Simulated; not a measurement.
# Ti2AlC (P6_3/mmc): relaxation of cell and ions, by script

Aim: a relaxation of cell and ions, for Ti2AlC (P6_3/mmc), run from a script.

Program: an electronic-structure code through its Python package. Level of theory: DFT PBEsol, plane waves, PAW. These are calculated values, not measurements.

## (1) Starting point

Symmetry: P6_3/mmc, No. 194, hexagonal system. The conventional cell has a = 3.057 Å, b = 3.057 Å, c = 13.686 Å, α = 90.00°, β = 90.00°, γ = 120.00°. Around Ti (site symmetry 3m) lie 3 C at 2.11 Å. Al (site symmetry -6m2) has 6 Ti at 2.88 Å and 6 Al at 3.06 Å as nearest neighbours. C (site symmetry -3m) has 6 Ti at 2.11 Å as nearest neighbours.

No structure file is read: the coordinates are typed or built in the script.

## (2) The code

Contents of ti2alc.py:

```python
'''Cell relaxation of Ti2AlC.'''

import dft as az
from ase import Atoms
from ase.neighborlist import neighbor_list
import numpy as np

def edges_and_angles(cell):
    cell = np.asarray(cell)
    a, b, c = np.linalg.norm(cell, axis=1)
    cosines = cell[1] @ cell[2] / (b * c), cell[0] @ cell[2] / (a * c), cell[0] @ cell[1] / (a * b)
    return (a, b, c, *np.degrees(np.arccos(cosines)))


def main() -> None:
    atoms = Atoms(
        ['Ti', 'Ti', 'Ti', 'Ti', 'Al', 'Al', 'C', 'C'],
        scaled_positions=[
            [1 / 3, 2 / 3, 0.084013],
            [2 / 3, 1 / 3, 0.584013],
            [2 / 3, 1 / 3, 0.915987],
            [1 / 3, 2 / 3, 0.415987],
            [1 / 3, 2 / 3, 0.75],
            [2 / 3, 1 / 3, 0.25],
            [0.0, 0.0, 0.0],
            [0.0, 0.0, 0.5],
        ],
        cell=[
            [3.057448, 0.0, 0.0],
            [-1.528724, 2.647828, 0.0],
            [0.0, 0.0, 13.68598],
        ],
        pbc=True,
    )
    xtal = az.Crystal.from_ase(atoms)

    # every cell quantity that the symmetry leaves free
    setup = (
        xtal.calculation()
        .functional('PBEsol')
        .kpoints(length=23)
        .occupations('fermi_dirac', width=0.05)
        .relax(cell=True)
    )
    steps = []


    def follow(event):
        if event['event'] != 'relax_step':
            return
        row = event['data']
        steps.append(row)
        print(f'step {row["step"]:3d}  E = {row["lagrangian_ev"]:.5f} eV  largest force component = {row["allowed_force_max_ev_ang"]:.4f} eV/A  P = {row["pressure_gpa"]:.3f} GPa')


    result = setup.session().plan(threads=1).execute(on_event=follow)
    data = result.report

    first, last = steps[0], steps[-1]
    symbols = [site.symbol for site in result.lattice.sites]
    print(f'energy gained {first["lagrangian_ev"] - last["lagrangian_ev"]:.4f} eV in {len(steps) - 1} steps')
    for label, vectors in (('before', first['cell_ang']), ('after', result.lattice.cell_ang)):
        print(label, 'a b c (A) {:.4f} {:.4f} {:.4f}  angles {:.2f} {:.2f} {:.2f}'.format(*edges_and_angles(vectors)), f' V = {abs(np.linalg.det(vectors)):.3f} A^3')
    print('final stress xx yy zz (GPa, compression positive):', np.round(np.diag(data['stress_gpa']), 3) + 0.0)

    final = Atoms(symbols, positions=last['positions_ang'], cell=result.lattice.cell_ang, pbc=True)
    i, j, d = neighbor_list('ijd', final, 4.5)
    print('neighbours within 1.1 times the shortest distance of each atom (A)')
    for atom in range(len(final)):
        near = [m for m in np.argsort(d) if i[m] == atom]
        shell = [m for m in near if d[m] < 1.1 * d[near[0]]]
        print(f'{symbols[atom]}{atom} ({len(shell)}):', ', '.join(f'{symbols[j[m]]} {d[m]:.3f}' for m in shell))

    print('atom   start x y z (A)              end x y z (A)')
    for symbol, a, b in zip(symbols, first['positions_ang'], last['positions_ang']):
        print(f'{symbol:3s}', ' '.join(f'{v:8.4f}' for v in a), '  ', ' '.join(f'{v:8.4f}' for v in b))

    for key in ('converged', 'n_iterations', 'n_electrons', 'n_kpoints', 'n_pw', 'n_symmetry_ops', 'free_energy_ev', 'fermi_energy_ev'):
        print(f'{key:18s} {data[key]}')


if __name__ == '__main__':
    main()
```

## (3) The calls as engine input

The engine receives this input:

```yaml
crystal:
  lattice:
    - [3.057448, 0.0, 0.0]
    - [-1.528724, 2.647828, 0.0]
    - [0.0, 0.0, 13.68598]
  atoms:
    - { symbol: Ti, position: [0.3333333333333333, 0.6666666666666666, 0.084013] }
    - { symbol: Ti, position: [0.6666666666666666, 0.3333333333333333, 0.584013] }
    - { symbol: Ti, position: [0.6666666666666666, 0.3333333333333333, 0.9159869999999999] }
    - { symbol: Ti, position: [0.3333333333333333, 0.6666666666666666, 0.415987] }
    - { symbol: Al, position: [0.3333333333333333, 0.6666666666666666, 0.75] }
    - { symbol: Al, position: [0.6666666666666666, 0.3333333333333333, 0.25] }
    - { symbol: C, position: [0.0, 0.0, 0.0] }
    - { symbol: C, position: [0.0, 0.0, 0.5] }
kpoints:
  mp_grid:
    grid: [9, 9, 2]
hamiltonian:
  xc: pbesol
scf:
  occupations:
    method: fermi_dirac
    width: 0.05
relax:
  cell: {}
```

## (4) Running it

Started as:

```bash
> python ti2alc.py
```

What it wrote:

```text
DeckWarning: basis.ecutwfc = 420 eV, auto-derived from the records' recommended cutoffs: set by Ti (normal level)
step   1  E = -11444.12789 eV  largest force component = 0.3771 eV/A  P = -3.265 GPa
step   2  E = -11444.15517 eV  largest force component = 0.0840 eV/A  P = 0.072 GPa
step   3  E = -11444.15569 eV  largest force component = 0.0363 eV/A  P = -0.046 GPa
step   4  E = -11444.15592 eV  largest force component = 0.0016 eV/A  P = -0.001 GPa
step   5  E = -11444.15480 eV  largest force component = 0.0015 eV/A  P = -0.015 GPa
energy gained 0.0269 eV in 4 steps
before a b c (A) 3.0574 3.0574 13.6860  angles 90.00 90.00 120.00  V = 110.796 A^3
after a b c (A) 3.0370 3.0370 13.6464  angles 90.00 90.00 120.00  V = 109.005 A^3
final stress xx yy zz (GPa, compression positive): [ 0.001  0.001 -0.046]
neighbours within 1.1 times the shortest distance of each atom (A)
Ti0 (3): C 2.089, C 2.089, C 2.089
Ti1 (3): C 2.089, C 2.089, C 2.089
Ti2 (3): C 2.089, C 2.089, C 2.089
Ti3 (3): C 2.089, C 2.089, C 2.089
Al4 (12): Ti 2.873, Ti 2.873, Ti 2.873, Ti 2.873, Ti 2.873, Ti 2.873, Al 3.037, Al 3.037, Al 3.037, Al 3.037, Al 3.037, Al 3.037
Al5 (12): Ti 2.873, Ti 2.873, Ti 2.873, Ti 2.873, Ti 2.873, Ti 2.873, Al 3.037, Al 3.037, Al 3.037, Al 3.037, Al 3.037, Al 3.037
C6 (6): Ti 2.089, Ti 2.089, Ti 2.089, Ti 2.089, Ti 2.089, Ti 2.089
C7 (6): Ti 2.089, Ti 2.089, Ti 2.089, Ti 2.089, Ti 2.089, Ti 2.089
atom   start x y z (A)              end x y z (A)
Ti    0.0000   1.7652   1.1498     -0.0000   1.7534   1.1360
Ti    1.5287   0.8826   7.9928      1.5185   0.8767   7.9592
Ti    1.5287   0.8826  12.5362      1.5185   0.8767  12.5104
Ti    0.0000   1.7652   5.6932     -0.0000   1.7534   5.6872
Al    0.0000   1.7652  10.2645      0.0000   1.7534  10.2348
Al    1.5287   0.8826   3.4215      1.5185   0.8767   3.4116
C     0.0000   0.0000   0.0000     -0.0000   0.0000   0.0000
C     0.0000   0.0000   6.8430     -0.0000   0.0000   6.8232
converged          True
n_iterations       8
n_electrons        62.0
n_kpoints          24
n_pw               2121
n_symmetry_ops     24
free_energy_ev     -11444.154803735162
fermi_energy_ev    11.7207357746448
```

(Warnings from the package without file and line.)

Wall time 32 s (1 thread of Arm Neoverse V1, shared host); peak memory 0.53 GiB.

## (5) What the engine kept of the run

From the engine's report, whether the script printed it or not:

```csv
item,value
SCF cycles in all,33
k-points solved,24
plane waves,2121
bands,39
valence electrons,62
free energy (eV),-11444.15480
Fermi level (eV),11.721
"lowest empty less highest filled level on the mesh, by band count (eV)",-1.713
pressure (GPa; positive when compressed),-0.01
```

## (6) Path of the relaxation

Relaxation path:

| step | E - E(step 1) (eV/cell) | largest force component (eV/Å) | pressure (GPa) | volume (Å³) |
| --- | --- | --- | --- | --- |
| 1 | 0.0000 | 0.3771 | -3.26 | 110.80 |
| 2 | -0.0273 | 0.0840 | 0.07 | 108.79 |
| 3 | -0.0278 | 0.0363 | -0.05 | 109.11 |
| 4 | -0.0280 | 0.0016 | 0.00 | 109.00 |
| 5 | -0.0269 | 0.0015 | -0.01 | 109.00 |

Step 1 is the start. Step 5 repeats the geometry before it on a plane-wave basis chosen anew for that cell, so its energy need not be comparable with the rows above.

|  | before | after | change |
| --- | --- | --- | --- |
| a (Å) | 3.057 | 3.037 | -0.7 % |
| b (Å) | 3.057 | 3.037 | -0.7 % |
| c (Å) | 13.686 | 13.646 | -0.3 % |
| volume (Å³/atom) | 13.85 | 13.63 | -1.6 % |
| shortest distance (Å) | 2.107 | 2.089 | -0.8 % |
| space group (0.01 Å) | P6_3/mmc | P6_3/mmc | same |

Forces and stress were held to the start's 24 operations: a distortion of lower symmetry was not tested.

## (7) Outcome

| quantity | value |
| --- | --- |
| free energy | -11444.1548 eV (-1430.5194 eV/atom) |
| moves of the relaxation | 3 |
| energy gained (ahead of the last change of basis) | 3.5 meV/atom |
| last largest force component | 0.0015 eV/Å |
| relaxed conventional cell | a = 3.037 Å, b = 3.037 Å, c = 13.646 Å, α = 90.00°, β = 90.00°, γ = 120.00° |
| space group at the end | P6_3/mmc |

**Reading.** Over 3 moves the cell shrank by 1.6 % in volume, and the space group stayed P6_3/mmc. The mesh is modest for a metal, so energies can be off by several to tens of meV an atom and pressures by half a GPa or more; differences at equal mesh fare better. An absolute Fermi energy rests on an arbitrary zero of the periodic potential and has no direct meaning. Energies along a relaxation are free energies. Rows at an unchanged volume are solved on a plane-wave basis chosen afresh for that cell, so the energy jumps there and such rows are no steps of the walk. The structure comes from a database of computed cells and needn't be a stable or known phase.
